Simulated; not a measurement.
NiRh: the effect of functional

Crystal: NiRh.

```
Rh Ni
1.0
     1.33142    0.76870    4.16581
    -1.33142    0.76870    4.16581
     0.00000   -1.53739    4.16581
Rh Ni
1 1
Direct
  0.50000 0.50000 0.50000
  0.00000 0.00000 0.00000
```

The cell comes from a database or a generator and needn't be the stable form of this composition.

The cell isn't the ideal one: volume scaled by 1.04.

Alike in all runs:

```yaml
Program: an electronic-structure code
Task: single point
Potentials_or_basis: all-electron LAPW, scalar-relativistic
Cutoff: 292 eV (chosen from the basis error)
Basis_error_allowed: 0.001 eV/atom
k_mesh: 12 × 12 × 12
Occupations: fermi-dirac, width 0.05 eV
Spin: collinear spin, ferromagnetic start
Starting_moments: "[0.6, 1.0] μB"
```

**Question.** One run gave: pressure -4.8 GPa; moment 1.74 μB. Which functional did it use?
A. LDA
B. r2SCAN
C. PBEsol

**Answer.** B.

```tsv
functional	pressure (GPa)	moment (μB)
LDA	-17.3	0.90
PBEsol	-10.4	1.17
r2SCAN	-4.8	1.74
```

Wall-clock times with 2 atoms in the input: LDA single point, 84 s; PBEsol single point, 85 s; r2SCAN single point, 2.4 min. They ran on 2 threads of Arm Neoverse V1. This isn't a like-for-like benchmark. The hosts were shared, so the times are rough. The program was a development build.
